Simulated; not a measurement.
# Cs2ScAgBr6: a frozen normal mode, part 3 of 4

This session takes Cs2ScAgBr6 and sets out to trace the energy along mode 22.

DFT PBEsol, scalar-relativistic, plane waves, PAW. Earlier steps stand in the parts before.

## 12. At x = 0.300 Å

File input.yaml:

```yaml
crystal:
  lattice:
    - [0.0, 5.4230321776, 5.4230321776]
    - [5.4230321776, 0.0, 5.4230321776]
    - [5.4230321776, 5.4230321776, 0.0]
  atoms:
    - { symbol: Cs, position: [0.75, 0.75, 0.75] }
    - { symbol: Cs, position: [0.25, 0.25, 0.25] }
    - { symbol: Sc, position: [0.0, 0.0, 0.0] }
    - { symbol: Ag, position: [0.5, 0.5, 0.5] }
    - { symbol: Br, position: [0.7711402769, 0.2288597231, 0.2288597231] }
    - { symbol: Br, position: [0.2288597231, 0.2288597231, 0.7711402769] }
    - { symbol: Br, position: [0.2288597231, 0.7711402769, 0.7711402769] }
    - { symbol: Br, position: [0.2703494271, 0.7296505729, 0.2703494271] }
    - { symbol: Br, position: [0.7296505729, 0.2703494271, 0.7296505729] }
    - { symbol: Br, position: [0.7711402769, 0.7711402769, 0.2288597231] }
basis:
  ecutwfc: 420
kpoints:
  mp_grid: { grid: [4, 4, 4] }
hamiltonian:
  xc: pbesol
scf:
  occupations: { method: gaussian, width: 0.05 }
output:
  forces: true
  stress: true
  eigenvalues: true
```

Run with:

```console
> dft run input.yaml --threads 2 --pin off --max-ram 5120MiB --backend cpu --events-out ev --progress --plain --runs-dir out
```

Log, cut to the lines that bear on the results:

```text
Warning: RAYON_NUM_THREADS=2 ignored (pool sized by the plan → 2); use --threads N
[...]
Pseudopotentials: kind: paw
Pseudopotential: Cs, paw, valence charge 9, recommended cutoff 420 eV (normal), Cs.paw
Pseudopotential: Sc, paw, valence charge 11, recommended cutoff 420 eV (normal), Sc.paw
Pseudopotential: Ag, paw, valence charge 19, recommended cutoff 420 eV (normal), Ag.paw
[...]
  atom   5  Br     0.88023515     0.00000000     0.00000000
  atom   6  Br     0.00000000     0.00000000     0.88023515
  atom   7  Br    -0.88023515    -0.00000000     0.00000000
  atom   8  Br    -0.00000000    -1.12309384     0.00000000
[...]
--- Stress (GPa, compression-positive) ---
        2.535068       0.000000       0.000000
        0.000000       0.186709       0.000000
        0.000000       0.000000       2.535068
  P = ⅓ Tr σ = 1.7523 GPa (17.523 kbar)
--- Band table (eV; the first three rows and the last of 13) ---
[...]
```

Run time: 9.5 s. Hardware: 2 threads of Arm Neoverse V1, shared host; peak memory 0.72 GiB.

## 13. At x = -0.225 Å

File input.yaml:

```yaml
crystal:
  lattice:
    - [0.0, 5.4230321776, 5.4230321776]
    - [5.4230321776, 0.0, 5.4230321776]
    - [5.4230321776, 5.4230321776, 0.0]
  atoms:
    - { symbol: Cs, position: [0.75, 0.75, 0.75] }
    - { symbol: Cs, position: [0.25, 0.25, 0.25] }
    - { symbol: Sc, position: [0.0, 0.0, 0.0] }
    - { symbol: Ag, position: [0.5, 0.5, 0.5] }
    - { symbol: Br, position: [0.7469379496, 0.2530620504, 0.2530620504] }
    - { symbol: Br, position: [0.2530620504, 0.2530620504, 0.7469379496] }
    - { symbol: Br, position: [0.2530620504, 0.7469379496, 0.7469379496] }
    - { symbol: Br, position: [0.2219447724, 0.7780552276, 0.2219447724] }
    - { symbol: Br, position: [0.7780552276, 0.2219447724, 0.7780552276] }
    - { symbol: Br, position: [0.7469379496, 0.7469379496, 0.2530620504] }
basis:
  ecutwfc: 420
kpoints:
  mp_grid: { grid: [4, 4, 4] }
hamiltonian:
  xc: pbesol
scf:
  occupations: { method: gaussian, width: 0.05 }
output:
  forces: true
  stress: true
  eigenvalues: true
```

Run with:

```console
> dft run input.yaml --threads 2 --pin off --max-ram 5120MiB --backend cpu --events-out ev --progress --plain --runs-dir out
```

Log, cut to the lines that bear on the results:

```text
[...]
SCF converged after 8 iterations
Free energy (F): -37238.797942 eV
[...]
E sigma→0 (E₀):  -37238.797942 eV
Fermi energy:    5.715666 eV
[...]
--- Forces (eV/Å), atoms counted from 1 ---
  atom   1  Cs    -0.00000000     0.00000000     0.00000000
  atom   2  Cs    -0.00000000     0.00000000     0.00000000
  atom   3  Sc     0.00000000     0.00000000    -0.00000000
  atom   4  Ag     0.00000000     0.00000000     0.00000000
  atom   5  Br    -0.47195243     0.00000000     0.00000000
  atom   6  Br     0.00000000     0.00000000    -0.47195243
  atom   7  Br     0.47195243     0.00000000     0.00000000
  atom   8  Br     0.00000000     1.60276109     0.00000000
[...]
--- Stress (GPa, compression-positive) ---
       -0.194256       0.000000       0.000000
        0.000000       3.483455       0.000000
        0.000000       0.000000      -0.194256
  P = ⅓ Tr σ = 1.0316 GPa (10.316 kbar)
--- Band table (eV; the first three rows and the last of 13) ---
[...]
```

Run time: 10 s. Hardware: 2 threads of Arm Neoverse V1, shared host; peak memory 0.72 GiB.

## 14. Changed: xc_grid 3, occupations.method tetrahedron_uncorrected, width left out

Edit input.yaml of step 13 so:

```diff
@@ -18,2 +18,3 @@
   ecutwfc: 420
+  xc_grid: 3
 kpoints:
@@ -23,6 +24,6 @@
 scf:
-  occupations: { method: gaussian, width: 0.05 }
+  occupations: { method: tetrahedron_uncorrected }
 output:
   forces: true
+  eigenvalues: true
   stress: true
-  eigenvalues: true
```

Run with:

```console
> dft run input.yaml --threads 2 --pin off --max-ram 5120MiB --backend cpu --events-out ev --progress --plain --runs-dir out
```

Log, cut to the lines that bear on the results:

```text
Warning: RAYON_NUM_THREADS=2 ignored (pool sized by the plan → 2); use --threads N
band count auto-derived: 56 (N_el = 90.0; filled up to band 45; 55 by the electrons, moments and atoms)
[...]
[... 3 set-up lines as earlier in the session ...]
[...]
  atom   5  Br    -0.47194486     0.00000000     0.00000000
  atom   6  Br     0.00000000     0.00000000    -0.47194486
  atom   7  Br     0.47194486     0.00000000     0.00000000
  atom   8  Br     0.00000000     1.60282662     0.00000000
[...]
--- Stress (GPa, compression-positive) ---
       -0.194211       0.000000       0.000000
        0.000000       3.483593       0.000000
        0.000000       0.000000      -0.194211
  P = ⅓ Tr σ = 1.0317 GPa (10.317 kbar)
--- Band table (eV; the first three rows and the last of 13) ---
[...]
```

It took 9 s on 2 threads of Arm Neoverse V1, shared host; peak memory 0.84 GiB.

| run | ending | energy change | pressure (GPa) | gap (eV) | force (eV/Å) | cycles | time |
| --- | --- | --- | --- | --- | --- | --- | --- |
| step 13 | converged | 0 | 1.0 | 2.45 | 1.60 | 8 | 10 s |
| variant | converged | 0.0 meV/atom (σ→0) | 1.0 | 2.45 | 1.60 | 7 | 9 s |

Changing the numerical grids and smearing hardly moves the energy: 0.0 meV/atom.

## 15. x = 0.150 Å

File input.yaml:

```yaml
crystal:
  lattice:
    - [0.0, 5.4230321776, 5.4230321776]
    - [5.4230321776, 0.0, 5.4230321776]
    - [5.4230321776, 5.4230321776, 0.0]
  atoms:
    - { symbol: Cs, position: [0.75, 0.75, 0.75] }
    - { symbol: Cs, position: [0.25, 0.25, 0.25] }
    - { symbol: Sc, position: [0.0, 0.0, 0.0] }
    - { symbol: Ag, position: [0.5, 0.5, 0.5] }
    - { symbol: Br, position: [0.7642253263, 0.2357746737, 0.2357746737] }
    - { symbol: Br, position: [0.2357746737, 0.2357746737, 0.7642253263] }
    - { symbol: Br, position: [0.2357746737, 0.7642253263, 0.7642253263] }
    - { symbol: Br, position: [0.2565195257, 0.7434804743, 0.2565195257] }
    - { symbol: Br, position: [0.7434804743, 0.2565195257, 0.7434804743] }
    - { symbol: Br, position: [0.7642253263, 0.7642253263, 0.2357746737] }
basis:
  ecutwfc: 420
kpoints:
  mp_grid: { grid: [4, 4, 4] }
hamiltonian:
  xc: pbesol
scf:
  occupations: { method: gaussian, width: 0.05 }
output:
  forces: true
  stress: true
  eigenvalues: true
  write_density: true
  write_potential: true
  elf: true
  volumetric_format: npy
```

Run with:

```console
> dft run input.yaml --threads 2 --pin off --max-ram 5120MiB --backend cpu --events-out ev --progress --plain --runs-dir out
```

Log:

```text
Warning: RAYON_NUM_THREADS=2 ignored (pool sized by the plan → 2); use --threads N
[... 9 set-up lines as earlier in the session ...]
Crystal: 10 atoms, lattice volume = 318.975 Å³
Basis set: ecut = 420 eV, 6231 PW (Γ), exchange–correlation on 108×108×108 points (8 copies of the dense FFT grid, shifted against one another)
Bands: 55, of which v1, the nominal top of the filled ones, is band 45 counted from 1 (44 counted from 0)
[... 2 set-up lines as earlier in the session ...]
k-points: 13 of 64
[... 16 set-up lines as earlier in the session ...]
SCF iter   1: F=—  HF=-37239.075983 eV  |F-HF|=—  |Δ(HF+E_count)|=         —  Δρ=3.11e-3  dr2=3.62e-2  ethr=1.77e-3  ⟨swp⟩=11.2  Hψ=3574  notcnv=0  defer=2
preconditioner: auto → Resta (q_TF=auto, 2.210 Å⁻¹)  ε∞=4.5  [insulator: Δε(μ)=2.482 eV  Ē_g=9.345 eV  σ=0.050 eV  W_gap=1.00  n_scr=58 (ndim 8)  ℏωp=17.4 eV  f_vac=0.025  D(μ)=0.00/eV (n_scr^D=0)  ε∞_Penn≈4.5]
SCF iter   2: F=—  HF=-37239.071067 eV  |F-HF|=—  |Δ(HF+E_count)|=   4.92e-3  Δρ=1.33e-3  dr2=6.99e-3  ethr=4.02e-5  ⟨swp⟩=2.0  Hψ=1408  notcnv=0  defer=30
SCF iter   3: F=—  HF=-37239.070301 eV  |F-HF|=—  |Δ(HF+E_count)|=   7.66e-4  Δρ=6.21e-4  dr2=1.45e-3  ethr=7.76e-6  ⟨swp⟩=2.0  Hψ=1225  notcnv=0  defer=30
SCF iter   4: F=—  HF=-37239.070425 eV  |F-HF|=—  |Δ(HF+E_count)|=   1.24e-4  Δρ=1.45e-4  dr2=6.70e-5  ethr=1.61e-6  ⟨swp⟩=2.0  Hψ=941  notcnv=0  defer=30
SCF iter   5: F=—  HF=-37239.070392 eV  |F-HF|=—  |Δ(HF+E_count)|=   3.39e-5  Δρ=6.22e-5  dr2=1.80e-5  ethr=7.44e-8  ⟨swp⟩=2.0  Hψ=1097  notcnv=0  defer=30
SCF iter   6: F=—  HF=-37239.070396 eV  |F-HF|=—  |Δ(HF+E_count)|=   4.66e-6  Δρ=1.54e-5  dr2=7.13e-7  ethr=2.00e-8  ⟨swp⟩=2.0  Hψ=1164  notcnv=0  defer=30
SCF iter   7: F=-37239.070398 eV  HF=-37239.070398 eV  |F-HF|=8.22e-8  |Δ(HF+E_count)|=   1.48e-6  Δρ=4.37e-6  dr2=8.27e-8  ethr=1.11e-10  ⟨swp⟩=17.7  Hψ=6203  notcnv=0
SCF 1 converged in 7 iterations: F = -37239.070398 eV  dr2 = 8.27e-8
SCF converged after 7 iterations
Free energy (F): -37239.070398 eV
Harris-Foulkes:  -37239.070398 eV  (|F-HF|=8.22e-8)
Internal energy: -37239.070398 eV  (E = F + TS)
E sigma→0 (E₀):  -37239.070398 eV
Fermi energy:    5.602537 eV
--- Per-component energies (eV) ---
  E_band       = -800.233601
  E_kinetic    = 1878.698527
  E_local      = -7220.972347  (includes V_loc(G=0)·N_el)
  E_nonlocal   = 653.614634
  E_hartree    = 2886.863166
  E_xc         = -2204.221978
  E_vxc        = -1241.603445  (∫ρ·V_xc dr)
  E_paw        = -27952.836640  (= ΣΔE_a)
  E_vpaw       = -643.700916  (= ΣTr[D̂ρ^β])
  E_aug_tail   = 0.000302  (compensation charges beyond the density's cutoff)
  E_ewald      = -5281.509767
  E_core_change = 1.293706  (= ΣΔE_core)
  E_smearing   = -0.000000  (= −TS)
  E_closure    = -0.000000  (closes the sum)
  Σ components = -37239.070398   (vs F -37239.070398, Δ=0.00e0)
--- Forces (eV/Å), atoms counted from 1 ---
  atom   1  Cs     0.00000000     0.00000000    -0.00000000
  atom   2  Cs     0.00000000     0.00000000    -0.00000000
  atom   3  Sc     0.00000000     0.00000000     0.00000000
  atom   4  Ag     0.00000000     0.00000000    -0.00000000
  atom   5  Br     0.35836179    -0.00000000     0.00000000
  atom   6  Br     0.00000000     0.00000000     0.35836179
  atom   7  Br    -0.35836179    -0.00000000     0.00000000
  atom   8  Br     0.00000000    -0.52586939     0.00000000
  atom   9  Br     0.00000000     0.52586939     0.00000000
  atom  10  Br     0.00000000     0.00000000    -0.35836179
  max |Σ_I F_I| component: 5.55e-17 eV/Å
--- Stress (GPa, compression-positive) ---
        0.927038       0.000000       0.000000
       -0.000000      -0.559335       0.000000
        0.000000       0.000000       0.927038
  P = ⅓ Tr σ = 0.4316 GPa (4.316 kbar)
--- Band table (eV; the first three rows and the last of 13) ---
  k-point 0: bands = ["-85.3770", "-48.9490", "-48.9223", "-48.9223", "-44.7558", "-23.4806", "-23.4761", "-23.4761", "-15.7780", "-15.7655", "-9.8682", "-9.4069", "-9.4069", "-9.3404", "-9.3394", "-9.2877", "-2.7692", "-2.7590", "-2.7590", "-2.6495", "-2.6397", "-2.6397", "-0.3739", "0.6336", "0.8590", "1.2482", "1.3084", "1.3084", "1.3291", "1.3291", "1.3715", "2.3868", "2.5332", "2.5332", "2.9101", "2.9437", "2.9437", "3.2939", "3.3410", "3.4307", "3.4307", "3.7048", "3.7195", "3.7195", "3.7423", "6.9599", "6.9599", "7.0123", "7.3035", "8.7249", "8.8721", "9.1364", "9.1590", "9.1949", "9.4588"]
  k-point 1: bands = ["-85.3770", "-48.9490", "-48.9223", "-48.9223", "-44.7558", "-23.4806", "-23.4761", "-23.4761", "-15.7758", "-15.7670", "-9.8203", "-9.4694", "-9.3984", "-9.3506", "-9.3433", "-9.2954", "-2.7298", "-2.7229", "-2.6768", "-2.6437", "-2.6371", "-2.5971", "-0.1309", "0.6113", "0.8879", "1.0491", "1.2994", "1.3522", "1.3877", "1.3900", "1.4344", "2.1829", "2.3076", "2.3245", "2.8949", "2.9283", "2.9347", "2.9506", "3.0830", "3.0858", "3.5042", "3.5065", "3.5959", "3.7948", "4.1041", "6.9692", "7.0141", "7.0612", "7.8743", "8.4454", "8.6847", "9.2911", "9.5760", "9.6037", "9.7802"]
  k-point 2: bands = ["-85.3770", "-48.9490", "-48.9223", "-48.9223", "-44.7558", "-23.4806", "-23.4761", "-23.4761", "-15.7710", "-15.7710", "-9.7394", "-9.5718", "-9.3785", "-9.3732", "-9.3244", "-9.3179", "-2.6686", "-2.6655", "-2.6643", "-2.6565", "-2.5707", "-2.5666", "0.3118", "0.4914", "0.7439", "0.9163", "1.4006", "1.4223", "1.4724", "1.5336", "1.6465", "1.6750", "1.9794", "2.0586", "2.6586", "2.7621", "2.8053", "2.9675", "3.1000", "3.2545", "3.2598", "3.2746", "3.3953", "3.9839", "4.3256", "6.9679", "7.0520", "7.0959", "8.0050", "8.4453", "8.7232", "9.8952", "10.0620", "10.3567", "10.3604"]
  k-point 12: bands = ["-85.3770", "-48.9490", "-48.9223", "-48.9223", "-44.7558", "-23.4806", "-23.4761", "-23.4761", "-15.7727", "-15.7687", "-9.7632", "-9.4356", "-9.4202", "-9.4202", "-9.3467", "-9.3342", "-2.6501", "-2.6501", "-2.5978", "-2.5978", "-2.5835", "-2.5683", "0.0652", "0.3790", "0.8539", "1.0243", "1.4245", "1.4245", "1.5313", "1.5313", "1.6928", "2.2134", "2.2153", "2.2153", "2.3070", "2.6663", "2.7613", "2.7613", "3.1289", "3.1289", "3.2929", "3.3233", "3.3955", "3.3955", "3.6820", "6.8781", "6.9658", "7.2320", "7.2320", "9.1512", "10.2350", "10.4483", "10.6239", "10.7742", "10.8466"]
```

Run time: 12 s. Hardware: 2 threads of Arm Neoverse V1, shared host; peak memory 0.71 GiB.

Axes a, b and c in the maps are those of this run's conventional cell (a, b, c = 7.669, 7.669, 10.846 Å).

Density in a lattice plane of the grid's cell (edges 7.67 and 10.85 Å, at 0.000 of the third edge), which holds Cs and Sc and Ag and Br.

Ten even steps from ' ' (0.01 e/Å³) to '@' (19.70 e/Å³):
```
::                              
                                
                                
                                
                                
                                
                                
                                
--..                          ..
@@==                          ==
--..                          ..
                                
                                
                                
                                
                                
                                
                                
::                              
--::                          ::
```
Columns run along the first of these edges and rows up along the second, over one cell in 16 and 20 even steps from the bottom left corner. Atoms in the plane (fractional): Cs at (0.50, 0.25), Cs at (0.50, 0.75), Sc at (0.00, 0.00), Ag at (0.00, 0.50), Br at (0.00, 0.26), Br at (0.00, 0.74).

ELF in the same plane.

Values, 12 rows by 8 columns:
```
0.40 0.03 0.05 0.02 0.12 0.02 0.05 0.03
0.84 0.64 0.02 0.73 0.88 0.73 0.02 0.64
0.02 0.89 0.04 0.89 0.03 0.89 0.04 0.89
0.81 0.68 0.02 0.75 0.89 0.75 0.02 0.68
0.30 0.13 0.02 0.02 0.12 0.02 0.02 0.13
0.87 0.31 0.04 0.02 0.00 0.02 0.04 0.31
0.30 0.13 0.02 0.02 0.12 0.02 0.02 0.13
0.81 0.68 0.02 0.75 0.89 0.75 0.02 0.68
0.02 0.89 0.04 0.89 0.03 0.89 0.04 0.89
0.84 0.64 0.02 0.73 0.88 0.73 0.02 0.64
0.40 0.03 0.05 0.02 0.12 0.02 0.05 0.03
0.00 0.19 0.10 0.03 0.00 0.03 0.10 0.19
```
Columns run along the first of these edges and rows up along the second, over one cell in 8 and 12 even steps from the bottom left corner. Atoms in the plane (fractional): Cs at (0.50, 0.25), Cs at (0.50, 0.75), Sc at (0.00, 0.00), Ag at (0.00, 0.50), Br at (0.00, 0.26), Br at (0.00, 0.74).

Both are smooth fields of the valence electrons: close to the nuclei they are not physical.

Maxima of ELF outside the ion cores: 0.90 in the shell around Br, 0.8 Å from Br; 0.90 beside Br, off the lines to its neighbours, 0.8 Å from Br.

## 16. Point x = -0.075 Å

File input.yaml:

```yaml
crystal:
  lattice:
    - [0.0, 5.4230321776, 5.4230321776]
    - [5.4230321776, 0.0, 5.4230321776]
    - [5.4230321776, 5.4230321776, 0.0]
  atoms:
    - { symbol: Cs, position: [0.75, 0.75, 0.75] }
    - { symbol: Cs, position: [0.25, 0.25, 0.25] }
    - { symbol: Sc, position: [0.0, 0.0, 0.0] }
    - { symbol: Ag, position: [0.5, 0.5, 0.5] }
    - { symbol: Br, position: [0.7538529003, 0.2461470997, 0.2461470997] }
    - { symbol: Br, position: [0.2461470997, 0.2461470997, 0.7538529003] }
    - { symbol: Br, position: [0.2461470997, 0.7538529003, 0.7538529003] }
    - { symbol: Br, position: [0.2357746737, 0.7642253263, 0.2357746737] }
    - { symbol: Br, position: [0.7642253263, 0.2357746737, 0.7642253263] }
    - { symbol: Br, position: [0.7538529003, 0.7538529003, 0.2461470997] }
basis:
  ecutwfc: 420
kpoints:
  mp_grid: { grid: [4, 4, 4] }
hamiltonian:
  xc: pbesol
scf:
  occupations: { method: gaussian, width: 0.05 }
output:
  forces: true
  stress: true
  eigenvalues: true
```

Run with:

```console
> dft run input.yaml --threads 2 --pin off --max-ram 5120MiB --backend cpu --events-out ev --progress --plain --runs-dir out
```

Log, cut to the lines that bear on the results:

```text
[...]
SCF converged after 7 iterations
Free energy (F): -37239.166137 eV
[...]
E sigma→0 (E₀):  -37239.166137 eV
Fermi energy:    5.557627 eV
[...]
--- Forces (eV/Å), atoms counted from 1 ---
  atom   1  Cs     0.00000000     0.00000000     0.00000000
  atom   2  Cs     0.00000000     0.00000000     0.00000000
  atom   3  Sc    -0.00000000     0.00000000     0.00000000
  atom   4  Ag     0.00000000     0.00000000     0.00000000
  atom   5  Br    -0.15568803    -0.00000000     0.00000000
  atom   6  Br     0.00000000     0.00000000    -0.15568803
  atom   7  Br     0.15568803    -0.00000000     0.00000000
  atom   8  Br    -0.00000000     0.36804510     0.00000000
[...]
--- Stress (GPa, compression-positive) ---
       -0.216734       0.000000       0.000000
        0.000000       0.763511       0.000000
        0.000000       0.000000      -0.216734
  P = ⅓ Tr σ = 0.1100 GPa (1.100 kbar)
--- Band table (eV; the first three rows and the last of 13) ---
[...]
```

It took 9.7 s on 2 threads of Arm Neoverse V1, shared host; peak memory 0.72 GiB.

(Continued in part 4 of 4.)
